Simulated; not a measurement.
# CH8ClNSi2: reading failed and doubtful runs

Aim: try 3 inputs for CH8ClNSi2 as typed, read how each ends, and find what has to change.

Method: the settings change from run to run; program: unnamed code, Gaussian basis.

### 1 The geometry

An earlier PBE0-D4 in a triple-zeta def2 set relaxation fixed the geometry.

SMILES `[SiH3]NC[SiH2]Cl`, 13 atoms, charge 0, spin multiplicity 1.

Atoms are counted from 1 here; the program's logs count them from 0.

Bond lengths: Si1–N2 1.721 Å, Si1–H6 1.487 Å, Si1–H7 1.485 Å, Si1–H8 1.494 Å, N2–C3 1.456 Å, N2–H9 1.008 Å, C3–Si4 1.875 Å, C3–H10 1.095 Å, C3–H11 1.098 Å, Si4–Cl5 2.062 Å, Si4–H12 1.485 Å, Si4–H13 1.481 Å. Angles: N2–Si1–H6 108.4°, N2–Si1–H7 107.2°, N2–Si1–H8 114.4°, H6–Si1–H7 111.0°, H6–Si1–H8 107.1°, H7–Si1–H8 108.7°, Si1–N2–C3 123.3°, Si1–N2–H9 118.3°, C3–N2–H9 113.8°, N2–C3–Si4 106.6°, N2–C3–H10 109.4°, N2–C3–H11 113.8°, Si4–C3–H10 108.2°, Si4–C3–H11 112.5°, H10–C3–H11 106.2°, C3–Si4–Cl5 111.3°, C3–Si4–H12 109.1°, C3–Si4–H13 110.4° and more.

Geometry (Å):

```mol
CH8ClNSi2
  3D, bonds by distance, orders not assigned

 13 12  0  0  0  0  0  0  0  0999 V2000
   -2.0681   -0.4129    0.6087 Si  0  0
   -0.5278   -0.5731   -0.1418 N   0  0
    0.7063   -0.0768    0.4509 C   0  0
    1.6960    0.6958   -0.9422 Si  0  0
    3.5822    1.2375   -0.3084 Cl  0  0
   -2.2862    1.0224    0.9295 H   0  0
   -3.0822   -0.9031   -0.3589 H   0  0
   -2.2153   -1.1748    1.8848 H   0  0
   -0.3908   -1.3267   -0.7967 H   0  0
    0.4711    0.7070    1.1786 H   0  0
    1.2741   -0.8410    0.9968 H   0  0
    1.8493   -0.2963   -2.0366 H   0  0
    1.0118    1.9071   -1.4499 H   0  0
  1  2  8  0
  2  3  8  0
  3  4  8  0
  4  5  8  0
  1  6  8  0
  1  7  8  0
  1  8  8  0
  2  9  8  0
  3 10  8  0
  3 11  8  0
  4 12  8  0
  4 13  8  0
M  END
```

### 2 Attempt 1

Contents of in.yaml:

```yaml
crystal:
  periodic: [false, false, false]
  atoms:
    - {symbol: Si, position_ang: [-2.068093, -0.412924, 0.608658]}
    - {symbol: N, position_ang: [-0.527830, -0.573054, -0.141806]}
    - {symbol: C, position_ang: [0.706279, -0.076770, 0.450877]}
    - {symbol: Si, position_ang: [1.695958, 0.695782, -0.942178]}
    - {symbol: Cl, position_ang: [3.582213, 1.237526, -0.308427]}
    - {symbol: H, position_ang: [-2.286184, 1.022403, 0.929498]}
    - {symbol: H, position_ang: [-3.082183, -0.903074, -0.358864]}
    - {symbol: H, position_ang: [-2.215298, -1.174776, 1.884773]}
    - {symbol: H, position_ang: [-0.390847, -1.326747, -0.796713]}
    - {symbol: H, position_ang: [0.471092, 0.707027, 1.178625]}
    - {symbol: H, position_ang: [1.274109, -0.840988, 0.996821]}
    - {symbol: H, position_ang: [1.849291, -0.296258, -2.036562]}
    - {symbol: H, position_ang: [1.011791, 1.907055, -1.449904]}
basis:
  gaussian: {orbitals: def2-SVPD}
magnetization: {spin_polarized: true, initial_magnetization: 0}
hamiltonian: {xc: {name: HF}}
correlation: {method: mp2, frozen_orbitals: {Si: 0}}
```

The run is started by

```
> dft run in.yaml --threads 4 --pin off --events-out ev --progress --plain --max-ram 10444MiB
```

Standard output:

```text
Functional definition: HF
  name "HF"
  cite "Fock, Z. Phys. 61, 126 (1930) doi:10.1007/BF01340294"
  parent pbe
  exchange = exact_x
  correlation = 0
Error: "frozen_orbitals" has no count for N
```

Run time: 0.05 s. Hardware: 4 threads of Arm Neoverse V1, shared host.

Diagnosis: Refused before any calculation. Frozen orbitals are typed for one element alone, and the program wants a count for each. Fix: leave frozen_orbitals out, or give every element a count that its core really has.

### 3 Attempt 2

Contents of in.yaml:

```yaml
crystal:
  periodic: [true, true, true]
  atoms:
    - {symbol: Si, position_ang: [-1.973385, -0.414563, 0.561763]}
    - {symbol: N, position_ang: [-0.395150, -0.628606, -0.249631]}
    - {symbol: C, position_ang: [0.810086, -0.150715, 0.416202]}
    - {symbol: Si, position_ang: [1.554687, 0.700212, -1.117804]}
    - {symbol: Cl, position_ang: [3.577719, 1.229086, -0.299081]}
    - {symbol: H, position_ang: [-2.203943, 0.969634, 0.956941]}
    - {symbol: H, position_ang: [-3.063128, -0.922717, -0.373759]}
    - {symbol: H, position_ang: [-2.196156, -1.082477, 2.085192]}
    - {symbol: H, position_ang: [-0.249282, -1.430011, -0.671025]}
    - {symbol: H, position_ang: [0.429789, 0.708652, 1.135828]}
    - {symbol: H, position_ang: [1.322682, -0.969621, 0.899411]}
    - {symbol: H, position_ang: [2.001248, -0.286550, -2.035724]}
    - {symbol: H, position_ang: [0.994031, 1.886096, -1.437020]}
basis:
  gaussian: {orbitals: 6-31G, fitting: {mean_field: cc-pVTZ-jkfit}}
total_charge: 1
magnetization: {spin_polarized: true, initial_magnetization: 1}
hamiltonian: {xc: {name: RPBE}}
output: {forces: true}
```

Same command.

Standard output:

```text
Error: YAML parse error: error: line 2 column 3: crystal: missing field `lattice` (a structure is typed as `lattice` and `atoms`, a molecule's as `atoms` in Å alone, or read from a run's directory, `checkpoint`)
 --> <input>:2:3
  |
1 | crystal:
2 |   periodic: [true, true, true]
  |   ^ crystal: missing field `lattice` (a structure is typed as `lattice` and `atoms`, a molecule's as `atoms` in Å alone, or read from a run's directory, `checkpoint`)
3 |   atoms:
4 |     - {symbol: Si, position_ang: [-1.973385, -0.414563, 0.561763]}
  |
```

Wall time 0.05 s (4 threads of Arm Neoverse V1, shared host).

Diagnosis: The program refused the input. The molecule is marked periodic without a cell. It also asks for charge 1 and multiplicity 2, another species or state than the molecule above. Its coordinates are also moved off the relaxed structure (shortest distance 0.92 Å, against 1.01 Å), and have to be restored too. Cure: set periodic to false, or give a lattice, and set charge and spin to those of the species named.

### 4 Attempt 3

Contents of in.yaml:

```yaml
crystal:
  periodic: [false, false, false]
  atoms:
    - {symbol: Si, position_ang: [-2.023180, -0.289496, 0.418127]}
    - {symbol: N, position_ang: [-0.702062, -0.595241, -0.291063]}
    - {symbol: C, position_ang: [0.682617, -0.007088, 0.531892]}
    - {symbol: Si, position_ang: [1.818783, 0.703317, -0.928877]}
    - {symbol: Cl, position_ang: [3.694105, 1.407976, -0.191019]}
    - {symbol: H, position_ang: [-2.310718, 1.151980, 0.948778]}
    - {symbol: H, position_ang: [-3.182519, -0.803764, -0.312649]}
    - {symbol: H, position_ang: [-2.191378, -1.177022, 1.817334]}
    - {symbol: H, position_ang: [-0.262274, -1.388045, -0.824918]}
    - {symbol: H, position_ang: [0.533545, 0.647740, 1.383434]}
    - {symbol: H, position_ang: [1.197585, -0.829346, 1.021612]}
    - {symbol: H, position_ang: [1.823011, -0.291234, -1.986694]}
    - {symbol: H, position_ang: [1.015311, 1.959358, -1.372763]}
basis:
  gaussian: {orbitals: cc-pVTZ}
magnetization: {spin_polarized: true, initial_magnetization: 2}
hamiltonian: {xc: {name: HF}}
correlation: {method: mp2, frozen_orbitals: {Si: 0}}
output: {forces: true}
```

Same command.

Standard output:

```text
Functional definition: HF
  name "HF"
  cite "Fock, Z. Phys. 61, 126 (1930) doi:10.1007/BF01340294"
  parent pbe
  exchange = exact_x
  correlation = 0
Error: "frozen_orbitals" has no count for N
```

Wall time 0.05 s (4 threads of Arm Neoverse V1, shared host).

**Diagnosis.** The program refused the input. Frozen orbitals are typed for one element alone, and the program wants a count for each. It also asks for charge 0 and multiplicity 3, another species or state than the molecule above. Its coordinates are also moved off the relaxed structure (shortest distance 1.05 Å, against 1.01 Å), and have to be restored too. Fix: leave frozen_orbitals out, or give every element a count that its core really has, and set charge and spin to those of the species named.

### 5 Summary

```csv
attempt,level,ended,cause,time
1,MP2/def2-SVPD,refused,"frozen orbitals are typed for one element alone, and the program wants a count for each",0.05 s
2,RPBE/6-31G,refused,the molecule is marked periodic without a cell,0.05 s
3,MP2/cc-pVTZ,refused,"frozen orbitals are typed for one element alone, and the program wants a count for each",0.05 s
```

3 refused. A refusal costs next to no computing time.
